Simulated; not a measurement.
**Ti2O(100) (P-3m1 bulk, slab 12 Å thick): simulated STM**

Aim: relax Ti2O(100) (P-3m1 bulk, slab 12 Å thick), then simulate its STM images at several biases.

Method: DFT PBE, scalar-relativistic, plane waves, PAW.

## (1) The system as given

Symmetry: Pm, No. 6, monoclinic system. The conventional cell has a = 4.713 Å, b = 2.919 Å, c = 28.799 Å, α = 90.00°, β = 90.00°, γ = 90.00°. Around O (site symmetry m) lie 3 Ti at 2.14 Å. Ti (site symmetry m) has 3 O at 2.14 Å as nearest neighbours. O (site symmetry m) is surrounded by 6 Ti at 2.14 Å. Only part of the 15 independent sites is listed.

Coordinates:

```cif
data_structure
_symmetry_space_group_name_H-M 'Pm'
_symmetry_Int_Tables_number 6
_cell_length_a 4.7130
_cell_length_b 2.9194
_cell_length_c 28.7986
_cell_angle_alpha 90.000
_cell_angle_beta 90.000
_cell_angle_gamma 90.000
_cell_volume 396.24
loop_
_atom_site_label
_atom_site_type_symbol
_atom_site_symmetry_multiplicity
_atom_site_Wyckoff_symbol
_atom_site_fract_x
_atom_site_fract_y
_atom_site_fract_z
_atom_site_occupancy
O1 O 1 b 0.00000 0.50000 0.29515 1
Ti1 Ti 1 a 0.27874 0.00000 0.32442 1
Ti2 Ti 1 b 0.72126 0.50000 0.35368 1
O2 O 1 a 0.00000 0.00000 0.38294 1
Ti3 Ti 1 b 0.27874 0.50000 0.41221 1
Ti4 Ti 1 a 0.72126 0.00000 0.44147 1
O3 O 1 b 0.00000 0.50000 0.47074 1
Ti5 Ti 1 a 0.27874 0.00000 0.50000 1
Ti6 Ti 1 b 0.72126 0.50000 0.52926 1
O4 O 1 a 0.00000 0.00000 0.55853 1
Ti7 Ti 1 b 0.27874 0.50000 0.58779 1
Ti8 Ti 1 a 0.72126 0.00000 0.61706 1
O5 O 1 b 0.00000 0.50000 0.64632 1
Ti9 Ti 1 a 0.27874 0.00000 0.67558 1
Ti10 Ti 1 b 0.72126 0.50000 0.70485 1
```

Slab cut from the bulk at the bulk's listed lattice constants, lower half held.

## (2) Relaxing the atoms

Input file input.yaml:

```yaml
crystal:
  lattice:
    - [2.91939802, 0.0, 0.0]
    - [0.0, 4.713, 0.0]
    - [0.0, 0.0, 28.7986069222]
  atoms:
    - { symbol: O, position: [0.5, 0.0, 0.2951531657] }
    - { symbol: Ti, position: [0.0, 0.27874, 0.3244169991], spin: 1.0 }
    - { symbol: Ti, position: [0.5, 0.72126, 0.3536808326], spin: 1.0 }
    - { symbol: O, position: [0.0, 0.0, 0.3829446661] }
    - { symbol: Ti, position: [0.5, 0.27874, 0.4122084996], spin: 1.0 }
    - { symbol: Ti, position: [0.0, 0.72126, 0.441472333], spin: 1.0 }
    - { symbol: O, position: [0.5, 0.0, 0.4707361665] }
    - { symbol: Ti, position: [0.0, 0.27874, 0.5], spin: 1.0 }
    - { symbol: Ti, position: [0.5, 0.72126, 0.5292638335], spin: 1.0 }
    - { symbol: O, position: [0.0, 0.0, 0.558527667] }
    - { symbol: Ti, position: [0.5, 0.27874, 0.5877915004], spin: 1.0 }
    - { symbol: Ti, position: [0.0, 0.72126, 0.6170553339], spin: 1.0 }
    - { symbol: O, position: [0.5, 0.0, 0.6463191674] }
    - { symbol: Ti, position: [0.0, 0.27874, 0.6755830009], spin: 1.0 }
    - { symbol: Ti, position: [0.5, 0.72126, 0.7048468343], spin: 1.0 }
basis:
  ecutwfc: 420.0
  fft_grid_basis: typed
kpoints:
  mp_grid: { grid: [9, 6, 1] }
hamiltonian:
  xc: pbe
  pseudopotentials: { kind: paw }
scf:
  occupations: { method: gaussian, width: 0.05 }
output:
  forces: true
  eigenvalues: true
  populations: true
efield:
  axis: 3
  dipole_correction: true
  ramp_width: 0.04
magnetization:
  spin_polarized: true
relax:
  adjacent_minimum: "off"
  f_tol: 0.04
  max_steps: 40
  constraints: [{ sites: [0, 1, 2, 3, 4, 5, 6] }]
```

Run with:

```console
dft run input.yaml --threads 4 --pin off --max-ram 8847MiB --backend cpu --events-out ev --progress --plain --runs-dir out
```

Standard output:

```text
Warning: RAYON_NUM_THREADS=4 ignored (pool sized by the plan → 4); use --threads N
Engine: dft, aarch64-unknown-linux-gnu
Pseudopotentials: kind: paw
Pseudopotential: O, paw, valence charge 6, recommended cutoff 420 eV (normal), O.paw
Pseudopotential: Ti, paw, valence charge 12, recommended cutoff 420 eV (normal), Ti.paw
Functional definition: PBE
  parameter kappa = 0.804
  parameter beta = 0.06672455060314922
  exchange = pbe_x(kappa = kappa, mu = beta*pi^2/3)
  correlation = pbe_c(beta = beta)
Crystal: 15 atoms, lattice volume = 396.244 Å³
Basis set: ecut = 420 eV, 7727 PW (Γ), exchange–correlation on 40×64×400 points (8 copies of the dense FFT grid, shifted against one another)
Bands: 96, of which v1, the nominal top of the filled ones, is band 75 counted from 1 (74 counted from 0)
Symmetry: 2 space group operations
k-points: 20 of 54 (time reversal used)
Non-local potential: O, projectors of the file, l = 0: 2, l = 1: 2, l = 2: 1
Non-local potential: Ti, projectors of the file, l = 0: 3, l = 1: 2, l = 2: 3, l = 3: 1
PAW form: soft (Blöchl's): semilocal exchange-correlation on the pseudo side does not see the compensation charge
PAW one-centre angular grid: O, 110 points (default); XC on 64 Gauss nodes
PAW one-centre angular grid: Ti, 590 points (default); XC on 64 Gauss nodes
Initial density: superposition of atomic densities (neutral atoms: chi_scale 0, normalization atom)
Starting moments: Σ|m| = 10 μB on 10 of 15 sites
Initial wavefunctions: pseudopotential atomic-orbital guess
Functional: x = pbe(κ = 0.804, μ = 0.2195149727645171), c = pbe(β = 0.06672455060314922)
SCF iter   1: F=—  HF=-27851.475189 eV  |F-HF|=—  |Δ(HF+E_count)|=         —  Δρ=5.43e-2 (↑5.43e-2 ↓4.03e-2)  dr2=6.12e1  dr2_m=2.00e0  M=4.288 μB ∫|m|=4.551 μB  β_m=0.53  ethr=3.10e-3  p=0.000 e·Å  D=1.32e-6 V/Å  ΔV_dip=-0.00 eV  dr2_dipole=1.14e1  V_vac-E_F(+/−)=7.85/7.85 eV  ⟨swp⟩=8.8  Hψ=17865  notcnv=0
Mixer restart at iter 1: flushing history
efield: sawtooth ramp at fractional position 0.9800 (placed from the atoms, in the widest stretch of the axis that holds none; the zero of the levels goes with the place), width 0.0400; the density the first Hamiltonian is built on has a dipole p = 0.000 e·Å; the dipole correction subtracts the counter field D = 1.32e-6 V/Å, which shifts the + side's vacuum level by -0.00 eV against the − side's; the planar-averaged density in the ramp window peaks in size at 2.4e-6 e/Å³
preconditioner: auto → LDOS  [metal: Δε(μ)=0.002 eV  Ē_g=7.243 eV  σ=0.050 eV  W_gap=0.03  n_scr=68 (ndim 8)  ℏωp=14.7 eV  f_vac=0.487  D(μ)=11.57/eV (n_scr^D=68)]
spin=Collinear: LDOS preconditioning applied to the charge; magnetization (m = ρ↑ − ρ↓) channel mixes plain (no charge-response kernel on spin).
SCF iter   2: F=—  HF=-27843.917150 eV  |F-HF|=—  |Δ(HF+E_count)|=    7.56e0  Δρ=2.67e-2 (↑2.67e-2 ↓1.93e-2)  dr2=1.65e1  dr2_m=5.94e-1  M=3.910 μB ∫|m|=4.182 μB  β_m=0.45  ethr=3.10e-3  p=0.058 e·Å  D=2.63e-2 V/Å  ΔV_dip=-0.76 eV  dr2_dipole=3.06e0  V_vac-E_F(+/−)=6.16/6.92 eV  ⟨swp⟩=3.5  Hψ=7845  notcnv=0  defer=487
density mixer auto → msr1: a metal under ldos (density of states about μ 1.71 of a free-electron gas's, 68 screened modes)
SCF iter   3: F=—  HF=-27842.625580 eV  |F-HF|=—  |Δ(HF+E_count)|=    1.29e0  Δρ=6.94e-3 (↑6.94e-3 ↓6.54e-3)  dr2=1.16e0  dr2_m=4.83e-2  M=3.203 μB ∫|m|=3.405 μB  β_m=0.54  ethr=3.10e-3  p=0.144 e·Å  D=6.60e-2 V/Å  ΔV_dip=-1.90 eV  dr2_dipole=6.23e-1  V_vac-E_F(+/−)=3.90/5.80 eV  ⟨swp⟩=5.3  Hψ=8594  notcnv=0  defer=501
SCF iter   4: F=—  HF=-27843.032246 eV  |F-HF|=—  |Δ(HF+E_count)|=   4.07e-1  Δρ=4.59e-3 (↑4.59e-3 ↓3.93e-3)  dr2=3.81e-1  dr2_m=3.37e-2  M=2.926 μB ∫|m|=3.084 μB  β_m=0.77  ethr=7.76e-4  p=0.120 e·Å  D=5.47e-2 V/Å  ΔV_dip=-1.58 eV  dr2_dipole=2.03e-1  V_vac-E_F(+/−)=3.86/5.43 eV  ⟨swp⟩=2.3  Hψ=4873  notcnv=0  defer=512
SCF iter   5: F=—  HF=-27843.269123 eV  |F-HF|=—  |Δ(HF+E_count)|=   2.37e-1  Δρ=2.06e-3 (↑2.06e-3 ↓2.06e-3)  dr2=3.23e-2  dr2_m=8.16e-3  M=2.471 μB ∫|m|=2.550 μB  β_m=0.76  ethr=2.54e-4  p=0.103 e·Å  D=4.70e-2 V/Å  ΔV_dip=-1.35 eV  dr2_dipole=2.94e-5  V_vac-E_F(+/−)=3.84/5.19 eV  ⟨swp⟩=4.1  Hψ=5443  notcnv=0  defer=515
SCF iter   6: F=—  HF=-27843.290518 eV  |F-HF|=—  |Δ(HF+E_count)|=         —  Δρ=1.89e-3 (↑1.76e-3 ↓1.89e-3)  dr2=3.01e-2  dr2_m=1.01e-2  M=2.097 μB ∫|m|=2.171 μB  β_m=0.76  ethr=2.15e-5  p=0.101 e·Å  D=4.63e-2 V/Å  ΔV_dip=-1.33 eV  dr2_dipole=1.51e-2  V_vac-E_F(+/−)=3.81/5.15 eV  ⟨swp⟩=2.9  Hψ=7297  notcnv=0  defer=513
SCF iter   7: F=—  HF=-27843.292785 eV  |F-HF|=—  |Δ(HF+E_count)|=   2.27e-3  Δρ=1.03e-3 (↑1.03e-3 ↓9.98e-4)  dr2=2.89e-3  dr2_m=3.04e-3  M=1.965 μB ∫|m|=2.031 μB  β_m=0.88  ethr=2.01e-5  p=0.107 e·Å  D=4.89e-2 V/Å  ΔV_dip=-1.41 eV  dr2_dipole=6.61e-5  V_vac-E_F(+/−)=3.75/5.16 eV  ⟨swp⟩=2.2  Hψ=5549  notcnv=0  defer=509
SCF iter   8: F=—  HF=-27843.296284 eV  |F-HF|=—  |Δ(HF+E_count)|=   3.50e-3  Δρ=8.45e-4 (↑7.92e-4 ↓8.45e-4)  dr2=6.82e-3  dr2_m=1.35e-3  M=1.858 μB ∫|m|=1.924 μB  β_m=0.88  ethr=1.93e-6  p=0.108 e·Å  D=4.92e-2 V/Å  ΔV_dip=-1.42 eV  dr2_dipole=5.89e-4  V_vac-E_F(+/−)=3.75/5.16 eV  ⟨swp⟩=3.0  Hψ=7387  notcnv=0  defer=506
SCF iter   9: F=—  HF=-27843.297160 eV  |F-HF|=—  |Δ(HF+E_count)|=   8.76e-4  Δρ=3.85e-4 (↑3.61e-4 ↓3.85e-4)  dr2=7.58e-3  dr2_m=9.38e-5  M=1.770 μB ∫|m|=1.842 μB  β_m=0.81  ethr=1.93e-6  p=0.108 e·Å  D=4.95e-2 V/Å  ΔV_dip=-1.42 eV  dr2_dipole=3.66e-3  V_vac-E_F(+/−)=3.74/5.17 eV  ⟨swp⟩=2.9  Hψ=6991  notcnv=0  defer=507
SCF iter  10: F=—  HF=-27843.296980 eV  |F-HF|=—  |Δ(HF+E_count)|=   1.79e-4  Δρ=1.85e-4 (↑1.75e-4 ↓1.85e-4)  dr2=1.03e-3  dr2_m=3.13e-5  M=1.767 μB ∫|m|=1.838 μB  β_m=0.76  ethr=1.93e-6  p=0.109 e·Å  D=5.00e-2 V/Å  ΔV_dip=-1.44 eV  dr2_dipole=4.82e-4  V_vac-E_F(+/−)=3.74/5.18 eV  ⟨swp⟩=2.1  Hψ=5266  notcnv=0  defer=507
SCF iter  11: F=—  HF=-27843.296984 eV  |F-HF|=—  |Δ(HF+E_count)|=   3.42e-6  Δρ=1.01e-4 (↑1.00e-4 ↓1.01e-4)  dr2=1.98e-4  dr2_m=1.03e-5  M=1.773 μB ∫|m|=1.841 μB  β_m=0.73  ethr=6.88e-7  p=0.110 e·Å  D=5.01e-2 V/Å  ΔV_dip=-1.44 eV  dr2_dipole=4.71e-5  V_vac-E_F(+/−)=3.74/5.18 eV  ⟨swp⟩=2.6  Hψ=5370  notcnv=0  defer=507
SCF iter  12: F=—  HF=-27843.297011 eV  |F-HF|=—  |Δ(HF+E_count)|=   2.72e-5  Δρ=5.53e-5 (↑5.53e-5 ↓5.40e-5)  dr2=4.47e-5  dr2_m=3.25e-6  M=1.774 μB ∫|m|=1.842 μB  β_m=0.64  ethr=1.32e-7  p=0.110 e·Å  D=5.01e-2 V/Å  ΔV_dip=-1.44 eV  dr2_dipole=1.38e-5  V_vac-E_F(+/−)=3.74/5.18 eV  ⟨swp⟩=3.0  Hψ=6175  notcnv=0  defer=507
SCF iter  13: F=—  HF=-27843.297014 eV  |F-HF|=—  |Δ(HF+E_count)|=   2.72e-6  Δρ=2.48e-5 (↑2.11e-5 ↓2.48e-5)  dr2=8.46e-6  dr2_m=1.17e-6  M=1.773 μB ∫|m|=1.840 μB  β_m=0.75  ethr=2.67e-8  p=0.109 e·Å  D=5.00e-2 V/Å  ΔV_dip=-1.44 eV  dr2_dipole=5.26e-6  V_vac-E_F(+/−)=3.74/5.18 eV  ⟨swp⟩=17.9  Hψ=24018  notcnv=0
SCF iter  14: F=-27843.297009 eV  HF=-27843.297022 eV  |F-HF|=1.34e-5  |Δ(HF+E_count)|=   8.29e-6  Δρ=1.58e-5 (↑1.34e-5 ↓1.58e-5)  dr2=9.89e-6  dr2_m=3.22e-7  M=1.772 μB ∫|m|=1.839 μB  ethr=5.64e-9  p=0.109 e·Å  D=4.99e-2 V/Å  ΔV_dip=-1.44 eV  dr2_dipole=5.57e-6  V_vac-E_F(+/−)=3.74/5.18 eV  ⟨swp⟩=6.2  Hψ=11168  notcnv=0
SCF 1 converged in 14 iterations: F = -27843.297009 eV  dr2 = 9.89e-6
relax step   1: F+E_penalty+E_count = -27843.29700858 eV  Δ(F+E_penalty+E_count) = +0.000e0 eV  max|allowed force component| = 1.247e0 eV/Å  Δτ_max = 0.0000 Å  (14 SCF iters, dr2 threshold 4.00e-5 eV, accepted)
[... 21 lines left out ...]
relax step   2: F+E_penalty+E_count = -27843.54946416 eV  Δ(F+E_penalty+E_count) = -2.525e-1 eV  max|allowed force component| = 2.837e-1 eV/Å  Δτ_max = 0.1914 Å  (10 SCF iters, dr2 threshold 9.72e-5 eV, accepted)
[... 16 lines left out ...]
relax step   3: F+E_penalty+E_count = -27843.57508615 eV  Δ(F+E_penalty+E_count) = -2.562e-2 eV  max|allowed force component| = 2.179e-1 eV/Å  Δτ_max = 0.0756 Å  (10 SCF iters, dr2 threshold 5.03e-6 eV, accepted)
[... 14 lines left out ...]
relax step   4: F+E_penalty+E_count = -27843.58195736 eV  Δ(F+E_penalty+E_count) = -6.871e-3 eV  max|allowed force component| = 8.288e-2 eV/Å  Δτ_max = 0.0654 Å  (9 SCF iters, dr2 threshold 2.97e-6 eV, accepted)
[... 16 lines left out ...]
relax step   5: F+E_penalty+E_count = -27843.58230313 eV  Δ(F+E_penalty+E_count) = -3.458e-4 eV  max|allowed force component| = 4.715e-2 eV/Å  Δτ_max = 0.0126 Å  (10 SCF iters, accepted)
[... 14 lines left out ...]
relax step   6: F+E_penalty+E_count = -27843.58251534 eV  Δ(F+E_penalty+E_count) = -2.122e-4 eV  max|allowed force component| = 8.012e-3 eV/Å  Δτ_max = 0.0036 Å  (9 SCF iters, accepted)
SCF converged after 9 iterations
Magnetization: 1.8380 μB (75.9190 up, 74.0810 down)
Absolute magnetization: 1.9385 μB (∫|ρ↑−ρ↓|, with the PAW one-centre terms)
Spin contamination: 0.0753 ħ² per cell (⟨S²⟩ above its minimum at these occupations)
Per-site moments (μB) at R_I (Å): [(0.055808207611583956, 0.8815129418154071), (0.4211783530599905, 0.8815129418154071), (0.26804249565348803, 0.8815129422838899), (0.0067999347314503964, 0.8815129422838899), (0.036647080133029995, 0.8815129422838901), (0.00530456071181554, 0.8815129422838899), (-0.00021059561653652601, 0.8758152902078422), (0.01705444970877005, 0.8758152902078422), (-0.002646455311098224, 0.8698012279263736), (-0.00028671182891150615, 0.8667526100392824), (0.01606187954917734, 0.8667526100392824), (0.0033599381683024933, 0.875920083013088), (0.001733663825322709, 0.8514123814123095), (-0.0035536657601825923, 0.8668109923618588), (0.1509531350873152, 0.8514123814123095)]
Free energy (F): -27843.582515 eV
Harris-Foulkes:  -27843.582515 eV  (|F-HF|=9.42e-9)
Internal energy: -27843.572545 eV  (E = F + TS)
E sigma→0 (E₀):  -27843.577530 eV
Entropy (-TS):   -0.009970 eV (-0.665 meV/atom)
Fermi energy:    4.634589 eV
Dipole field:    D = 0.051754 V/Å  (p = 0.113330 e·Å, saw-weighted, corrected)
Work function:   Φ+ = 3.6646 eV   Φ− = 5.1551 eV
Levels:          The Fermi level and band energies are counted from a zero that moves with the ramp; work functions are not
--- Per-component energies (eV) ---
  E_band       = -2878.553560
  E_kinetic    = 3613.024269
  E_local      = -224767.814211  (includes V_loc(G=0)·N_el)
  E_nonlocal   = 317.867780
  E_hartree    = 110772.300513
  E_xc         = -1349.693760
  E_vxc        = -1698.876885  (∫ρ·V_xc dr)
  E_paw        = -11265.613207  (= ΣΔE_a)
  E_vpaw       = -1885.400385  (= ΣTr[D̂ρ^β])
  E_aug_tail   = 0.013105  (compensation charges beyond the density's cutoff)
  E_efield     = 0.002933  (sawtooth field / dipole correction)
  E_vefield    = -1.948861  (∫n·V_field dr)
  E_ewald      = 94836.340033
  E_smearing   = -0.009970  (= −TS)
  E_closure    = -0.000000  (closes the sum)
  Σ components = -27843.582515   (vs F -27843.582515, Δ=0.00e0)
--- Forces (eV/Å), atoms counted from 1 ---
  atom   1  O      0.00000000     1.18818475     2.60200044
  atom   2  Ti     0.00000000    -3.33192560    -1.63771976
  atom   3  Ti     0.00000000     2.12632555    -2.04120896
  atom   4  O      0.00000000     0.27570103    -0.13120684
  atom   5  Ti     0.00000000    -1.06198674     0.33227302
  atom   6  Ti     0.00000000     0.93357630     0.73138134
  atom   7  O      0.00000000    -0.13040342     0.14393319
  atom   8  Ti     0.00000000    -0.00070425    -0.00175891
  atom   9  Ti     0.00000000     0.00277158     0.00123748
  atom  10  O      0.00000000    -0.00324358     0.00414403
  atom  11  Ti     0.00000000    -0.00020978    -0.00281848
  atom  12  Ti     0.00000000    -0.00038890     0.00362422
  atom  13  O      0.00000000     0.00413045    -0.00801159
  atom  14  Ti     0.00000000     0.00062546     0.00318367
  atom  15  Ti     0.00000000    -0.00246264     0.00094527
  max |Σ_I F_I| component: 9.79e-6 eV/Å
--- Band table (eV; the first three rows and the last of 40) ---
  k-point 0 ↑: bands = ["-52.9550", "-52.5986", "-52.5241", "-52.4896", "-52.4602", "-52.4316", "-52.3992", "-52.3751", "-52.3351", "-52.2422", "-29.5594", "-29.2972", "-29.1852", "-29.1091", "-29.0956", "-29.0262", "-28.9601", "-28.9403", "-28.9219", "-28.8542", "-28.7988", "-28.7241", "-28.6889", "-28.6875", "-28.6635", "-28.6503", "-28.5933", "-28.5860", "-28.5533", "-28.5457", "-28.5333", "-28.4960", "-28.4784", "-28.4697", "-28.4529", "-28.4407", "-28.4210", "-28.3956", "-28.3672", "-28.2838", "-16.4838", "-16.3210", "-16.2287", "-16.0641", "-13.1353", "-3.5150", "-3.0976", "-2.9640", "-2.7211", "-2.5115", "-2.4755", "-2.3311", "-1.8298", "-1.7706", "-1.5705", "-1.5205", "-1.2771", "0.3483", "0.6714", "0.9531", "1.4869", "1.8926", "1.8948", "2.0904", "2.3771", "2.9932", "3.2046", "3.2935", "3.5908", "3.7901", "3.9972", "4.1140", "4.2134", "4.5223", "4.9152", "5.0616", "5.1421", "5.2415", "5.2997", "5.4871", "5.5040", "5.5480", "5.6369", "5.6517", "5.6707", "5.7859", "5.7950", "5.8391", "5.8726", "5.8807", "6.0754", "6.0870", "6.1725", "6.2165", "6.3666", "6.5420"]
[... 3 lines left out ...]
--- Relaxed structure (6 steps of the walk, 6 accepted, 0 SCFs on fresh bases) ---
  F+E_penalty+E_count = -27843.58251534 eV   max|allowed force component| = 8.012e-3 eV/Å
  atoms:
    - { symbol: O, position: [0.5, 0.0, 0.2951531657] }
    - { symbol: Ti, position: [0.0, 0.27874, 0.32441699909999994] }
    - { symbol: Ti, position: [0.5, 0.72126, 0.35368083259999994] }
    - { symbol: O, position: [0.0, 0.0, 0.38294466609999994] }
    - { symbol: Ti, position: [0.5, 0.27874, 0.41220849959999994] }
    - { symbol: Ti, position: [0.0, 0.72126, 0.44147233299999994] }
    - { symbol: O, position: [0.5, 0.0, 0.47073616649999994] }
    - { symbol: Ti, position: [0.0, 0.266178997768137, 0.501860760196977] }
    - { symbol: Ti, position: [0.5, 0.7362414019670982, 0.5327664254613477] }
    - { symbol: O, position: [0.0, 0.002733950600930764, 0.5625972011644912] }
    - { symbol: Ti, position: [0.5, 0.27029983922672235, 0.5915282936536697] }
    - { symbol: Ti, position: [0.0, 0.7447367256134914, 0.6238394825511002] }
    - { symbol: O, position: [0.5, 0.015319038316627837, 0.6539516029197856] }
    - { symbol: Ti, position: [0.0, 0.28659964904863783, 0.681953667195501] }
    - { symbol: Ti, position: [0.5, 0.7659901370807868, 0.7128737793143033] }
--- Löwdin populations: 15 sites ---
  site symbol       q [e]    m [muB]
     0      O      6.7143     0.0639
     1     Ti     11.2034     0.7445
     2     Ti     11.4305     0.5253
     3      O      6.7028     0.0169
     4     Ti     11.5391     0.0502
     5     Ti     11.5278     0.0073
     6      O      6.7145    -0.0004
     7     Ti     11.5241     0.0271
     8     Ti     11.5287    -0.0047
     9      O      6.6932    -0.0003
    10     Ti     11.5362     0.0256
    11     Ti     11.5379     0.0033
    12      O      6.6762     0.0025
    13     Ti     11.6453    -0.0038
    14     Ti     11.7352     0.3129
  spilling = 0.008606 (of n_electrons = 150.000000)
```

Wall time 7.9 min (4 threads of Arm Neoverse V1, shared host); peak memory 1.8 GiB.

The steps of the relaxation:

| step | E - E(step 1) (eV/cell) | largest force component (eV/Å) |
| --- | --- | --- |
| 1 | 0.0000 | 1.2472 |
| 2 | -0.2525 | 0.2837 |
| 3 | -0.2781 | 0.2179 |
| 4 | -0.2849 | 0.0829 |
| 5 | -0.2853 | 0.0471 |
| 6 | -0.2855 | 0.0080 |

Step 1 is the start.

A dipole layer in the vacuum cancels the field that periodic copies would set up if the slab's two faces differ.

Atoms 1, 2, 3, 4, 5, 6, 7 (counted from 1; the input counts from 0) are held at their places.

Read from this run: work function 3.66 eV (top face), 5.16 eV (bottom face); dipole along +c 0.113 e·Å per cell.

[end of part 1 of 2]
